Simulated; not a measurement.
# Si2H3F2 radical: a few steps of dynamics

What does Si2H3F2 radical do in its first 15 fs at constant energy, with the temperature set to 700 K?

The runs use an electronic-structure code, Gaussian basis; PBE/6-31G* with D3(BJ) with three-body dispersion.

## 1. The geometry

The geometry comes from an earlier relaxation with PBE0-D4 in a triple-zeta def2 set; it is a stationary point, not always the lowest conformer.

SMILES `F[Si](F)[SiH3]`, 7 atoms, charge 0, spin multiplicity 2.

Atoms are counted from 1 here; the program's logs count them from 0.

Bond lengths: F1–Si2 1.600 Å, Si2–F3 1.600 Å, Si2–Si4 2.371 Å, Si4–H5 1.487 Å, Si4–H6 1.485 Å, Si4–H7 1.485 Å. Angles: F1–Si2–F3 105.6°, F1–Si2–Si4 109.2°, F3–Si2–Si4 109.2°, Si2–Si4–H5 112.0°, Si2–Si4–H6 107.2°, Si2–Si4–H7 107.2°, H5–Si4–H6 110.2°, H5–Si4–H7 110.2°, H6–Si4–H7 109.8°.

## 2. The run

in.yaml reads:

```yaml
crystal:
  periodic: [false, false, false]
  atoms:
    - {symbol: F, position_ang: [1.769083, -0.876926, 1.361236]}
    - {symbol: Si, position_ang: [0.212606, -0.992071, 1.008209]}
    - {symbol: F, position_ang: [0.046907, -2.388352, 0.244382]}
    - {symbol: Si, position_ang: [-0.386251, 0.773298, -0.456937]}
    - {symbol: H, position_ang: [0.428075, 0.766448, -1.701291]}
    - {symbol: H, position_ang: [-0.184477, 2.045032, 0.282159]}
    - {symbol: H, position_ang: [-1.824743, 0.604371, -0.783257]}
basis:
  gaussian: {orbitals: "6-31G*"}
magnetization: {spin_polarized: true, initial_magnetization: 1}
hamiltonian: {xc: {name: PBE}, dispersion: d3bjatm}
md: {timestep: 0.5 fs, n_steps: 30, ensemble: nve, temperature: 700, initial_velocities: maxwell_boltzmann, seed: 517}
```

Run with:

```
dft run in.yaml --threads 4 --pin off --events-out ev --progress --plain --max-ram 10444MiB
```

Output:

```text
Functional definition: PBE
  name "PBE"
  cite "Perdew, Burke & Ernzerhof, Phys. Rev. Lett. 77, 3865 (1996) doi:10.1103/PhysRevLett.77.3865"
  parent pbe
  parameter kappa = 0.804
  parameter beta = 0.06672455060314922
  exchange = pbe_x(kappa = kappa, mu = beta*pi^2/3)
  correlation = pbe_c(beta = beta)
796 factors; their error is unknown
mean field evaluation 1: about -21222.2567 eV, gradient 2.9e1 eV
mean field evaluation 2: about -21213.6127 eV, gradient 6.1e1 eV
mean field evaluation 4: about -21224.9498 eV, gradient 1.5e0 eV
mean field evaluation 8: about -21224.8925 eV, gradient 2.3e-2 eV
mean field evaluation 16: about -21224.8925 eV, gradient 1.7e-5 eV
mean field -21224.89251925 eV, -780.0004133335 hartree, gradient 1.7e-5 eV, S^2 0.751880; 0 other end points of the search recorded, 0 dependent functions left out
the calculation of the forces begins
reference -21224.89255711 eV, -780.0004147248 hartree; 25, 24 occupied and 49, 50 virtual orbitals, 796 factors
md step     0: t =     0.00 fs  T =   700.0 K  F+E_penalty+E_count = -21225.02702991 eV  E_kin = 0.452410 eV  conserved = -21224.57461992 eV  (28 SCF iters)
these checks for a lower state are left out or cut short: starts, cluster_reference, orbital_swaps, neighbouring_geometries, increment
796 factors; their error is unknown
mean field -21224.87380531 eV, -779.9997256090 hartree, gradient 2.3e-5 eV, S^2 0.751894; 0 other end points of the search recorded, 0 dependent functions left out
the calculation of the forces begins
reference -21224.87384313 eV, -779.9997269987 hartree; 25, 24 occupied and 49, 50 virtual orbitals, 796 factors
md step     1: t =     0.50 fs  T =   671.6 K  F+E_penalty+E_count = -21225.00849679 eV  E_kin = 0.434041 eV  conserved = -21224.57445597 eV  (30 SCF iters)
these checks for a lower state are left out or cut short: starts, cluster_reference, orbital_swaps, neighbouring_geometries, increment
796 factors; their error is unknown
mean field -21224.84452384 eV, -779.9986495348 hartree, gradient 2.3e-5 eV, S^2 0.751910; 0 other end points of the search recorded, 0 dependent functions left out
the calculation of the forces begins
reference -21224.84456163 eV, -779.9986509237 hartree; 25, 24 occupied and 49, 50 virtual orbitals, 796 factors
md step     2: t =     1.00 fs  T =   627.0 K  F+E_penalty+E_count = -21224.97938765 eV  E_kin = 0.405241 eV  conserved = -21224.57414670 eV  (30 SCF iters)
[... from here on, the SCF cycles and remarks between the steps are left out ...]
md step     3: t =     1.50 fs  T =   573.9 K  F+E_penalty+E_count = -21224.94468128 eV  E_kin = 0.370938 eV  conserved = -21224.57374316 eV  (32 SCF iters)
md step     4: t =     2.00 fs  T =   522.1 K  F+E_penalty+E_count = -21224.91075245 eV  E_kin = 0.337417 eV  conserved = -21224.57333559 eV  (31 SCF iters)
md step     5: t =     2.50 fs  T =   481.1 K  F+E_penalty+E_count = -21224.88397212 eV  E_kin = 0.310941 eV  conserved = -21224.57303115 eV  (32 SCF iters)
md step     6: t =     3.00 fs  T =   458.2 K  F+E_penalty+E_count = -21224.86907543 eV  E_kin = 0.296159 eV  conserved = -21224.57291674 eV  (32 SCF iters)
md step     7: t =     3.50 fs  T =   456.2 K  F+E_penalty+E_count = -21224.86784890 eV  E_kin = 0.294825 eV  conserved = -21224.57302371 eV  (31 SCF iters)
md step     8: t =     4.00 fs  T =   472.4 K  F+E_penalty+E_count = -21224.87865233 eV  E_kin = 0.305338 eV  conserved = -21224.57331470 eV  (32 SCF iters)
md step     9: t =     4.50 fs  T =   500.2 K  F+E_penalty+E_count = -21224.89697492 eV  E_kin = 0.323276 eV  conserved = -21224.57369934 eV  (32 SCF iters)
md step    10: t =     5.00 fs  T =   530.3 K  F+E_penalty+E_count = -21224.91679363 eV  E_kin = 0.342722 eV  conserved = -21224.57407129 eV  (31 SCF iters)
md step    11: t =     5.50 fs  T =   553.7 K  F+E_penalty+E_count = -21224.93219646 eV  E_kin = 0.357852 eV  conserved = -21224.57434412 eV  (31 SCF iters)
md step    12: t =     6.00 fs  T =   563.6 K  F+E_penalty+E_count = -21224.93872471 eV  E_kin = 0.364251 eV  conserved = -21224.57447348 eV  (32 SCF iters)
md step    13: t =     6.50 fs  T =   556.5 K  F+E_penalty+E_count = -21224.93410421 eV  E_kin = 0.359648 eV  conserved = -21224.57445648 eV  (32 SCF iters)
md step    14: t =     7.00 fs  T =   532.3 K  F+E_penalty+E_count = -21224.91833654 eV  E_kin = 0.344016 eV  conserved = -21224.57432053 eV  (33 SCF iters)
md step    15: t =     7.50 fs  T =   493.9 K  F+E_penalty+E_count = -21224.89331450 eV  E_kin = 0.319207 eV  conserved = -21224.57410772 eV  (32 SCF iters)
md step    16: t =     8.00 fs  T =   446.1 K  F+E_penalty+E_count = -21224.86219618 eV  E_kin = 0.288335 eV  conserved = -21224.57386101 eV  (32 SCF iters)
md step    17: t =     8.50 fs  T =   394.7 K  F+E_penalty+E_count = -21224.82874083 eV  E_kin = 0.255124 eV  conserved = -21224.57361672 eV  (30 SCF iters)
md step    18: t =     9.00 fs  T =   345.6 K  F+E_penalty+E_count = -21224.79673263 eV  E_kin = 0.223331 eV  conserved = -21224.57340183 eV  (33 SCF iters)
md step    19: t =     9.50 fs  T =   303.7 K  F+E_penalty+E_count = -21224.76954427 eV  E_kin = 0.196312 eV  conserved = -21224.57323265 eV  (32 SCF iters)
md step    20: t =    10.00 fs  T =   273.4 K  F+E_penalty+E_count = -21224.74984876 eV  E_kin = 0.176730 eV  conserved = -21224.57311924 eV  (27 SCF iters)
md step    21: t =    10.50 fs  T =   257.4 K  F+E_penalty+E_count = -21224.73944653 eV  E_kin = 0.166380 eV  conserved = -21224.57306685 eV  (27 SCF iters)
md step    22: t =    11.00 fs  T =   257.0 K  F+E_penalty+E_count = -21224.73917612 eV  E_kin = 0.166100 eV  conserved = -21224.57307661 eV  (27 SCF iters)
md step    23: t =    11.50 fs  T =   271.9 K  F+E_penalty+E_count = -21224.74888082 eV  E_kin = 0.175732 eV  conserved = -21224.57314863 eV  (27 SCF iters)
md step    24: t =    12.00 fs  T =   300.4 K  F+E_penalty+E_count = -21224.76740935 eV  E_kin = 0.194128 eV  conserved = -21224.57328147 eV  (27 SCF iters)
md step    25: t =    12.50 fs  T =   339.1 K  F+E_penalty+E_count = -21224.79265382 eV  E_kin = 0.219185 eV  conserved = -21224.57346909 eV  (31 SCF iters)
md step    26: t =    13.00 fs  T =   383.6 K  F+E_penalty+E_count = -21224.82165111 eV  E_kin = 0.247950 eV  conserved = -21224.57370086 eV  (32 SCF iters)
md step    27: t =    13.50 fs  T =   428.3 K  F+E_penalty+E_count = -21224.85077456 eV  E_kin = 0.276816 eV  conserved = -21224.57395887 eV  (31 SCF iters)
md step    28: t =    14.00 fs  T =   467.0 K  F+E_penalty+E_count = -21224.87605043 eV  E_kin = 0.301837 eV  conserved = -21224.57421311 eV  (32 SCF iters)
md step    29: t =    14.50 fs  T =   493.9 K  F+E_penalty+E_count = -21224.89363147 eV  E_kin = 0.319206 eV  conserved = -21224.57442553 eV  (32 SCF iters)
these checks for a lower state are left out or cut short: starts, cluster_reference, orbital_swaps, neighbouring_geometries, increment
796 factors; their error is unknown
mean field -21224.76645142 eV, -779.9957804263 hartree, gradient 2.6e-5 eV, S^2 0.752468; 0 other end points of the search recorded, 0 dependent functions left out
the calculation of the forces begins
reference -21224.76648951 eV, -779.9957818259 hartree; 25, 24 occupied and 49, 50 virtual orbitals, 796 factors
796 factors; their error is unknown
mean field evaluation 256: about -21224.7665 eV, gradient 4.9e-4 eV
mean field -21224.76645142 eV, -779.9957804263 hartree, gradient 2.6e-5 eV, S^2 0.752468; 1 other end points of the search recorded, 0 dependent functions left out
the calculation of the forces begins
reference -21224.76648951 eV, -779.9957818259 hartree; 25, 24 occupied and 49, 50 virtual orbitals, 796 factors
md step    30: t =    15.00 fs  T =   504.2 K  F+E_penalty+E_count = -21224.90040570 eV  E_kin = 0.325854 eV  conserved = -21224.57455123 eV  (29 SCF iters)
Total energy: -21224.90044379 eV, -780.0007045549 hartree
Atom 0 at     1.804313    -0.965142     1.414376 Å, force    -0.613285     0.254147     0.096840 eV/Å
Atom 1 at     0.199521    -0.937531     1.021910 Å, force     1.306383    -0.838327    -0.342893 eV/Å
Atom 2 at     0.074139    -2.364153     0.211489 Å, force    -0.318521     0.325128     0.232989 eV/Å
Atom 3 at    -0.394725     0.767379    -0.484548 Å, force    -0.784959    -0.010495     0.160901 eV/Å
Atom 4 at    -0.029575     0.813849    -1.934372 Å, force     0.415980     0.042120     0.011533 eV/Å
Atom 5 at    -0.275616     2.056718     0.274736 Å, force     0.079151     0.056121    -0.197737 eV/Å
Atom 6 at    -1.852533     0.397153    -0.536814 Å, force    -0.084749     0.171306     0.038367 eV/Å
Dipole moment:    -0.180586     0.301557    -0.017816 e Å
```

It took 26 s on 4 threads of Intel Xeon Platinum 8488C, shared host.

## 3. The trajectory

One row in 2; energies are counted from the first frame:

```tsv
time (fs)	T (K)	potential (meV)	conserved (meV)	Si4–H6 (Å)
0.0	700	0.0	0.00	1.485
1.0	627	47.6	0.47	1.449
2.0	522	116.3	1.28	1.423
3.0	458	158.0	1.70	1.412
4.0	472	148.4	1.30	1.419
5.0	530	110.2	0.55	1.442
6.0	564	88.3	0.15	1.476
7.0	532	108.7	0.30	1.514
8.0	446	164.8	0.76	1.549
9.0	346	230.3	1.22	1.578
10.0	273	277.2	1.50	1.595
11.0	257	287.9	1.54	1.599
12.0	300	259.6	1.34	1.590
13.0	384	205.4	0.92	1.569
14.0	467	151.0	0.41	1.538
15.0	504	126.6	0.07	1.501
```

Positions (Å) and forces (eV/Å) at 15.0 fs:

```xyz
7

F     1.804   -0.965    1.414   -0.613    0.254    0.097
Si    0.200   -0.938    1.022    1.306   -0.838   -0.343
F     0.074   -2.364    0.211   -0.319    0.325    0.233
Si   -0.395    0.767   -0.485   -0.785   -0.010    0.161
H    -0.030    0.814   -1.934    0.416    0.042    0.012
H    -0.276    2.057    0.275    0.079    0.056   -0.198
H    -1.853    0.397   -0.537   -0.085    0.171    0.038
```

## 4. Outcome

| quantity | value |
| --- | --- |
| length | 30 steps of 0.5 fs |
| temperature, first and last frame | 700, 504 K |
| temperature, second half | mean 373 K, from 257 to 504 K |
| swing of the potential | 288 meV |
| largest change of the conserved energy | 1.70 meV |
| range of Si4–H6 | 1.412 to 1.599 Å |

The temperature starts at 700 K and ranges from 257 to 700 K; in so small a system it swings widely. The conserved energy moves by 1.70 meV, 0.6 % of the potential's swing, so the step is short enough for this stretch. Si4–H6 swings most, by 0.19 Å; no bond breaks. A run of 15 fs gives no averages.
